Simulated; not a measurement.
**AsH₃ (singlet): correlated methods under varied settings at a displaced geometry (v1)**

Aim: run AsH₃ (singlet) at one geometry under a spread of methods and options, and see what each costs and gives.

The runs use an electronic-structure code, Gaussian basis; the settings change from run to run.

14 further runs of the same task are left out: 6 that didn't finish, 8 set aside as unsound or not needed.

### 1 What is computed

The geometry is a PBE0/def2-TZVP stationary point (not a proven minimum) with its atoms shifted at random (size 0.040 Å). No spin-orbit coupling is included. The filled d shell of As may be among the frozen orbitals whatever the setting's name suggests; the logs give the count.

4 atoms, charge 0, spin multiplicity 1.

Atoms are counted from 1 here; the program's logs count them from 0.

Bond lengths: As1–H2 1.515 Å, As1–H3 1.505 Å, As1–H4 1.547 Å. Angles: H2–As1–H3 92.3°, H2–As1–H4 94.0°, H3–As1–H4 95.2°.

### 2 BCCD on RHF/def2-SVPD

in.yaml

```yaml
crystal:
  periodic: [false, false, false]
  atoms:
    - {symbol: As, position_ang: [0.000302, -0.000078, -0.031726]}
    - {symbol: H, position_ang: [1.258580, -0.002245, 0.811504]}
    - {symbol: H, position_ang: [-0.601607, 1.129892, 0.758985]}
    - {symbol: H, position_ang: [-0.679385, -1.121866, 0.787750]}
basis:
  gaussian: {orbitals: def2-SVPD, point_charges: [{charge: 1.00, position_ang: [3.855, -0.821, 0.284]}]}
magnetization: {spin_polarized: false}
correlation: {method: bccd, electrons: outside_noble_gas, diis_vectors: 1}
scf: {lower_state_search: off}
```

On the command line:

```sh
$ dft run in.yaml --threads 1 --pin off --events-out ev --progress --plain --max-ram 2393MiB
```

The log of the run, cut to the lines that bear on the results:

```text
Functional definition: HF
  name "HF"
  cite "Fock, Z. Phys. 61, 126 (1930) doi:10.1007/BF01340294"
  parent pbe
[...]
598 factors; integrals over basis functions are off by at most 9.0e-4 eV
[...]
mean field -60835.37032231 eV, -2235.6586236499 hartree, gradient 3.3e-6 eV, S^2 0.000000; 0 other end points of the search recorded, 0 dependent functions left out
14 core orbitals not correlated: weight in the atoms' cores, before any rotation towards them, 1.000 or more for the frozen orbitals, at most 0.000 for the correlated occupied ones
reference -60835.37032231 eV, -2235.6586236499 hartree; 4, 4 occupied and 44, 44 virtual orbitals, 598 factors
second order -3.56767675 eV of doubles, -0.00000000 eV of singles
cycle   1  -4.13419402 eV  change   -5.7e-1 eV  update   5.7e-2
[...]
cycle  10  -4.33036419 eV  change   -2.6e-6 eV  update   7.0e-6
Total energy: -60839.70068650 eV, -2235.8177615987 hartree
Checks for a lower state left out: stability, starts, cluster_reference, orbital_swaps, neighbouring_geometries, increment
```

It took 0.48 s on 1 thread of Intel Xeon 6975P-C, shared host.

From the report: correlation -4.3304 eV; largest double amplitude 0.04.

### 3 NEVPT2(2,2)/cc-pVDZ

in.yaml

```yaml
crystal:
  periodic: [false, false, false]
  atoms:
    - {symbol: As, position_ang: [0.000302, -0.000078, -0.031726]}
    - {symbol: H, position_ang: [1.258580, -0.002245, 0.811504]}
    - {symbol: H, position_ang: [-0.601607, 1.129892, 0.758985]}
    - {symbol: H, position_ang: [-0.679385, -1.121866, 0.787750]}
basis:
  gaussian: {orbitals: cc-pVDZ}
correlation: {method: sc_nevpt2, electrons: outside_noble_gas, active_space: {window: {electrons: 2, orbitals: 2}}}
```

Same command.

The log of the run:

```text
Functional definition: HF
  name "HF"
  cite "Fock, Z. Phys. 61, 126 (1930) doi:10.1007/BF01340294"
  parent pbe
  exchange = exact_x
  correlation = 0
458 factors; integrals over basis functions are off by at most 1.1e-3 eV
mean field evaluation 1: about -60841.4717 eV, gradient 8.4e0 eV
mean field evaluation 2: about -60841.4737 eV, gradient 8.5e0 eV
mean field evaluation 4: about -60841.8956 eV, gradient 5.1e-1 eV
mean field evaluation 8: about -60841.8974 eV, gradient 1.5e-6 eV
mean field -60841.89741426 eV, -2235.8984898548 hartree, gradient 3.7e-6 eV, S^2 0.000000; 0 other end points of the search recorded, 0 dependent functions left out
reference -60841.89741426 eV, -2235.8984898548 hartree; 18, 18 occupied and 24, 24 virtual orbitals, 458 factors
state -60842.33059927 eV, -2235.9144091103 hartree
state -60842.33059927 eV, -2235.9144091103 hartree; corrected -60845.29552531 eV, -2236.0233681326 hartree
Total energy: -60845.29552531 eV, -2236.0233681326 hartree
```

Run time: 0.57 s. Hardware: 1 thread of Intel Xeon 6975P-C, shared host.

From the report: 4 determinants; active occupations 1.97, 0.03.

### 4 CISDT/STO-3G

in.yaml, as its differences from that of step 3:

```diff
@@ -8,3 +8,5 @@
 basis:
-  gaussian: {orbitals: cc-pVDZ}
-correlation: {method: sc_nevpt2, electrons: outside_noble_gas, active_space: {window: {electrons: 2, orbitals: 2}}}
+  gaussian: {orbitals: STO-3G, fitting: {mean_field: def2-universal-jkfit}, point_charges: [{charge: 0.50, position_ang: [4.307, -0.346, 0.876]}]}
+correlation: {active_space: {ras: {orbitals: [18, 0, 3], electrons: 36, max_holes: 3, max_particles: 3}, fixed_orbitals: true}}
+accuracy: high
+output: {forces: true}
```

Same command.

The log of the run, cut to the lines that bear on the results:

```text
Functional definition: HF
  name "HF"
  cite "Fock, Z. Phys. 61, 126 (1930) doi:10.1007/BF01340294"
  parent pbe
[...]
320 factors; integrals over basis functions are off by at most 1.7e-2 eV
[...]
mean field -60164.58779385 eV, -2211.0078204016 hartree, gradient 7.4e-9 eV, S^2 0.000000; 0 other end points of the search recorded, 0 dependent functions left out
reference -60164.58779385 eV, -2211.0078204016 hartree; 18, 18 occupied and 3, 3 virtual orbitals, 320 factors
state -60166.18490173 eV, -2211.0665130336 hartree
[...]
Total energy: -60166.18490173 eV, -2211.0665130336 hartree
Atom 0 at     0.000302    -0.000078    -0.031726 Å, force    -0.140139    -0.491082     0.824238 eV/Å
Atom 1 at     1.258580    -0.002245     0.811504 Å, force    -0.536478    -0.086708    -0.204804 eV/Å
Atom 2 at    -0.601607     1.129892     0.758985 Å, force     0.104446    -0.438718    -0.121492 eV/Å
Atom 3 at    -0.679385    -1.121866     0.787750 Å, force     0.578570     1.014842    -0.486844 eV/Å
Dipole moment:    -0.063800     0.005004     0.186486 e Å
```

Wall time 0.3 s (1 thread of Intel Xeon 6975P-C, shared host).

From the report: 55,147 determinants.

### 5 NEVPT4(SD)(4,5)/cc-pVDZ

in.yaml

```yaml
crystal:
  periodic: [false, false, false]
  atoms:
    - {symbol: As, position_ang: [0.000302, -0.000078, -0.031726]}
    - {symbol: H, position_ang: [1.258580, -0.002245, 0.811504]}
    - {symbol: H, position_ang: [-0.601607, 1.129892, 0.758985]}
    - {symbol: H, position_ang: [-0.679385, -1.121866, 0.787750]}
basis:
  gaussian: {orbitals: cc-pVDZ}
correlation: {method: fic_nevpt4_sd, electrons: outside_noble_gas, active_space: {window: {electrons: 4, orbitals: 5}}}
```

Launched as before.

The log of the run:

```text
Functional definition: HF
  name "HF"
  cite "Fock, Z. Phys. 61, 126 (1930) doi:10.1007/BF01340294"
  parent pbe
  exchange = exact_x
  correlation = 0
458 factors; integrals over basis functions are off by at most 1.1e-3 eV
mean field evaluation 1: about -60841.4717 eV, gradient 8.4e0 eV
mean field evaluation 2: about -60841.4737 eV, gradient 8.5e0 eV
mean field evaluation 4: about -60841.8956 eV, gradient 5.1e-1 eV
mean field evaluation 8: about -60841.8974 eV, gradient 1.5e-6 eV
mean field -60841.89741426 eV, -2235.8984898548 hartree, gradient 3.7e-6 eV, S^2 0.000000; 0 other end points of the search recorded, 0 dependent functions left out
reference -60841.89741426 eV, -2235.8984898548 hartree; 18, 18 occupied and 24, 24 virtual orbitals, 458 factors
state -60842.91268270 eV, -2235.9358002818 hartree
state -60842.91268270 eV, -2235.9358002818 hartree; corrected -60846.04827627 eV, -2236.0510312202 hartree
Total energy: -60846.04827627 eV, -2236.0510312202 hartree
```

It took 1.3 s on 1 thread of Intel Xeon 6975P-C, shared host.

From the report: 100 determinants; active occupations 1.97, 1.97, 0.03, 0.03, 0.01.

### 6 CISD/cc-pVDZ

in.yaml, as its differences from that of step 5:

```diff
@@ -9,2 +9,4 @@
   gaussian: {orbitals: cc-pVDZ}
-correlation: {method: fic_nevpt4_sd, electrons: outside_noble_gas, active_space: {window: {electrons: 4, orbitals: 5}}}
+correlation: {active_space: {ras: {orbitals: [4, 0, 24], electrons: 8, max_holes: 2, max_particles: 2}, fixed_orbitals: true}}
+accuracy: high
+output: {forces: true}
```

Same command.

The log of the run, cut to the lines that bear on the results:

```text
Functional definition: HF
  name "HF"
  cite "Fock, Z. Phys. 61, 126 (1930) doi:10.1007/BF01340294"
  parent pbe
[...]
896 factors; integrals over basis functions are off by at most 4.5e-9 eV
[...]
mean field -60841.89748382 eV, -2235.8984924112 hartree, gradient 9.8e-8 eV, S^2 0.000000; 0 other end points of the search recorded, 0 dependent functions left out
reference -60841.89748382 eV, -2235.8984924112 hartree; 18, 18 occupied and 24, 24 virtual orbitals, 896 factors
state -60845.82059109 eV, -2236.0426639440 hartree
[...]
Total energy: -60845.82059109 eV, -2236.0426639440 hartree
Atom 0 at     0.000302    -0.000078    -0.031726 Å, force    -0.079436    -0.508477    -0.190212 eV/Å
Atom 1 at     1.258580    -0.002245     0.811504 Å, force     0.117774    -0.068132     0.095888 eV/Å
Atom 2 at    -0.601607     1.129892     0.758985 Å, force    -0.224941     0.178480     0.229133 eV/Å
Atom 3 at    -0.679385    -1.121866     0.787750 Å, force     0.186603     0.398129    -0.134809 eV/Å
Dipole moment:    -0.001655     0.008846     0.085291 e Å
```

Run time: 1.3 s. Hardware: 1 thread of Intel Xeon 6975P-C, shared host.

From the report: 12,721 determinants.

### 7 BCCD on UHF/def2-SVP

in.yaml

```yaml
crystal:
  periodic: [false, false, false]
  atoms:
    - {symbol: As, position_ang: [0.000302, -0.000078, -0.031726]}
    - {symbol: H, position_ang: [1.258580, -0.002245, 0.811504]}
    - {symbol: H, position_ang: [-0.601607, 1.129892, 0.758985]}
    - {symbol: H, position_ang: [-0.679385, -1.121866, 0.787750]}
basis:
  gaussian: {orbitals: def2-SVP}
magnetization: {spin_polarized: true, initial_magnetization: 0}
correlation: {method: bccd, electrons: outside_noble_gas}
scf: {lower_state_search: full}
```

Same command.

The log of the run, cut to the lines that bear on the results:

```text
Functional definition: HF
  name "HF"
  cite "Fock, Z. Phys. 61, 126 (1930) doi:10.1007/BF01340294"
  parent pbe
[...]
470 factors; integrals over basis functions are off by at most 9.8e-4 eV
[...]
mean field -60835.15855038 eV, -2235.6508411750 hartree, gradient 2.7e-6 eV, S^2 0.000000; 0 other end points of the search recorded, 0 dependent functions left out
14 core orbitals not correlated: weight in the atoms' cores, before any rotation towards them, 1.000 or more for the frozen orbitals, at most 0.000 for the correlated occupied ones
reference -60835.15855038 eV, -2235.6508411750 hartree; 4, 4 occupied and 29, 29 virtual orbitals, 470 factors
second order -3.40747707 eV of doubles, -0.00000000 eV of singles
cycle   1  -3.96035111 eV  change   -5.5e-1 eV  update   5.5e-2
[...]
cycle   8  -4.15428429 eV  change    1.8e-6 eV  update   8.4e-6
Total energy: -60839.31283468 eV, -2235.8035083069 hartree
```

Run time: 0.45 s. Hardware: 1 thread of Intel Xeon 6975P-C, shared host.

From the report: ⟨S²⟩ of the determinant 0.000 (pure singlet: 0.00); correlation -4.1543 eV; largest double amplitude 0.05.

### 8 CCSD on RHF/def2-TZVP

in.yaml, as its differences from that of step 7:

```diff
@@ -8,5 +8,5 @@
 basis:
-  gaussian: {orbitals: def2-SVP}
-magnetization: {spin_polarized: true, initial_magnetization: 0}
-correlation: {method: bccd, electrons: outside_noble_gas}
-scf: {lower_state_search: full}
+  gaussian: {orbitals: def2-TZVP}
+magnetization: {spin_polarized: false}
+correlation: {method: ccsd, electrons: outside_noble_gas}
+scf: {omitted_lower_state_checks: [cluster_reference]}
```

Same command.

The log of the run, cut to the lines that bear on the results:

```text
Functional definition: HF
  name "HF"
  cite "Fock, Z. Phys. 61, 126 (1930) doi:10.1007/BF01340294"
  parent pbe
[...]
474 factors; integrals over basis functions are off by at most 7.7e-4 eV
[...]
mean field -60842.76810819 eV, -2235.9304872667 hartree, gradient 1.0e-6 eV, S^2 0.000000; 0 other end points of the search recorded, 0 dependent functions left out
14 core orbitals not correlated: weight in the atoms' cores, before any rotation towards them, 1.000 or more for the frozen orbitals, at most 0.000 for the correlated occupied ones
reference -60842.76810819 eV, -2235.9304872667 hartree; 4, 4 occupied and 48, 48 virtual orbitals, 474 factors
second order -4.03276679 eV of doubles, -0.00000000 eV of singles
cycle   1  -4.58727473 eV  change   -5.5e-1 eV  update   5.8e-2
[...]
cycle   8  -4.79863135 eV  change    7.7e-6 eV  update   1.0e-5
Total energy: -60847.56673955 eV, -2236.1068337162 hartree
Checks for a lower state left out: cluster_reference
```

Wall time 0.39 s (1 thread of Intel Xeon 6975P-C, shared host).

From the report: correlation -4.7986 eV; T1 0.013; largest double amplitude 0.04.

### 9 NEVPT4(SD)(2,2)/6-31G*

in.yaml, as its differences from that of step 8:

```diff
@@ -8,5 +8,3 @@
 basis:
-  gaussian: {orbitals: def2-TZVP}
-magnetization: {spin_polarized: false}
-correlation: {method: ccsd, electrons: outside_noble_gas}
-scf: {omitted_lower_state_checks: [cluster_reference]}
+  gaussian: {orbitals: "6-31G*"}
+correlation: {method: fic_nevpt4_sd, electrons: outside_noble_gas, active_space: {window: {electrons: 2, orbitals: 2}, states: [{multiplicity: 1, weights: [1, 1]}], root: 0}}
```

Launched as before.

The log of the run:

```text
Functional definition: HF
  name "HF"
  cite "Fock, Z. Phys. 61, 126 (1930) doi:10.1007/BF01340294"
  parent pbe
  exchange = exact_x
  correlation = 0
694 factors; integrals over basis functions are off by at most 1.4e-7 eV
mean field evaluation 1: about -60834.1718 eV, gradient 8.3e0 eV
mean field evaluation 2: about -60834.1839 eV, gradient 8.3e0 eV
mean field evaluation 4: about -60834.5769 eV, gradient 6.1e-1 eV
mean field evaluation 8: about -60834.5790 eV, gradient 8.2e-4 eV
mean field -60834.57900113 eV, -2235.6295431330 hartree, gradient 4.1e-6 eV, S^2 0.000000; 0 other end points of the search recorded, 0 dependent functions left out
reference -60834.57900113 eV, -2235.6295431330 hartree; 18, 18 occupied and 23, 23 virtual orbitals, 694 factors
state -60834.53802764 eV, -2235.6280373850 hartree
state -60826.72397952 eV, -2235.3408764129 hartree
state -60834.53802764 eV, -2235.6280373850 hartree; corrected -60838.02184682 eV, -2235.7560653783 hartree
state -60826.72397952 eV, -2235.3408764129 hartree; corrected -60830.39655739 eV, -2235.4758411603 hartree
Total energy: -60838.02184682 eV, -2235.7560653783 hartree
```

Run time: 1.3 s. Hardware: 1 thread of Intel Xeon 6975P-C, shared host.

From the report: 4 determinants; active occupations (of the averaged states) 1.50, 0.50.

### 10 CCSDT/cc-pVDZ

in.yaml

```yaml
crystal:
  periodic: [false, false, false]
  atoms:
    - {symbol: As, position_ang: [0.000302, -0.000078, -0.031726]}
    - {symbol: H, position_ang: [1.258580, -0.002245, 0.811504]}
    - {symbol: H, position_ang: [-0.601607, 1.129892, 0.758985]}
    - {symbol: H, position_ang: [-0.679385, -1.121866, 0.787750]}
basis:
  gaussian: {orbitals: cc-pVDZ}
magnetization: {spin_polarized: true, initial_magnetization: 0}
hamiltonian: {xc: {name: PBE0}, pseudopotentials: {relativity: none}}
correlation: {method: ccsdt, electrons: outside_noble_gas}
scf: {lower_state_search: off}
```

The command is unchanged.

The log of the run, cut to the lines that bear on the results:

```text
Functional definition: PBE0
  name "PBE0"
  cite "Adamo & Barone, J. Chem. Phys. 110, 6158 (1999) doi:10.1063/1.478522"
  cite "Perdew, Burke & Ernzerhof, Phys. Rev. Lett. 77, 3865 (1996) doi:10.1103/PhysRevLett.77.3865"
  parent pbe
[...]
828 factors; integrals over basis functions are off by at most 2.1e-7 eV
[...]
mean field -60881.48502906 eV, -2237.3533078652 hartree, gradient 1.8e-6 eV, S^2 0.000000; 0 other end points of the search recorded, 0 dependent functions left out
14 core orbitals not correlated: weight in the atoms' cores, before any rotation towards them, 1.000 or more for the frozen orbitals, at most 0.000 for the correlated occupied ones
reference -60841.63413142 eV, -2235.8888143890 hartree; 4, 4 occupied and 24, 24 virtual orbitals, 828 factors
second order -3.48907030 eV of doubles, -0.11608994 eV of singles
cycle   1  -4.08610889 eV  change   -4.9e-1 eV  update   5.6e-2
[...]
cycle  11  -4.37370396 eV  change   -6.2e-7 eV  update   3.7e-7
Total energy: -60846.00783539 eV, -2236.0495450450 hartree
Checks for a lower state left out: stability, starts, cluster_reference, orbital_swaps, neighbouring_geometries, increment
```

It took 1.7 s on 1 thread of Intel Xeon 6975P-C, shared host.

From the report: ⟨S²⟩ of the determinant 0.000 (pure singlet: 0.00); correlation -4.3737 eV; T1 0.012; largest double amplitude 0.05. The orbitals are Kohn-Sham ones, so correlation energy and T1 don't compare with those on Hartree-Fock orbitals.

### 11 All runs side by side


```
                                             level         correlated  functions  energy (eV)  from RCCSDTQ (meV)    time
     BCCD on RHF/def2-SVPD (beside a point charge)  outside noble gas         62  -60839.7007                      0.48 s
                               NEVPT2(2,2)/cc-pVDZ  outside noble gas         42  -60845.2955               838.3  0.57 s
              CISDT/STO-3G (beside a point charge)                all         21  -60166.1849                       0.3 s
                           NEVPT4(SD)(4,5)/cc-pVDZ  outside noble gas         42  -60846.0483                85.6   1.3 s
                                      CISD/cc-pVDZ  outside noble gas         42  -60845.8206               313.2   1.3 s
                              BCCD on UHF/def2-SVP  outside noble gas         47  -60839.3128                      0.45 s
                             CCSD on RHF/def2-TZVP  outside noble gas         66  -60847.5667                      0.39 s
NEVPT4(SD)(2,2)/6-31G* (lowest root of an average)  outside noble gas         41  -60838.0218                       1.3 s
                  CCSDT/cc-pVDZ (on PBE0 orbitals)  outside noble gas         42  -60846.0078                       1.7 s
```

### 12 What came out

```
quantity                                        value
    runs                                            9
quickest  CISDT/STO-3G (beside a point charge), 0.3 s
 slowest      CCSDT/cc-pVDZ (on PBE0 orbitals), 1.7 s
```

In words: Total energies in different bases, with other cores or another treatment of relativity can't be set against each other. CCSDT/cc-pVDZ (on PBE0 orbitals) took 6 times as long as CISDT/STO-3G (beside a point charge); the jobs differ in more than the method. Among the correlated runs with a miss given, it spans +86 to +838 meV.
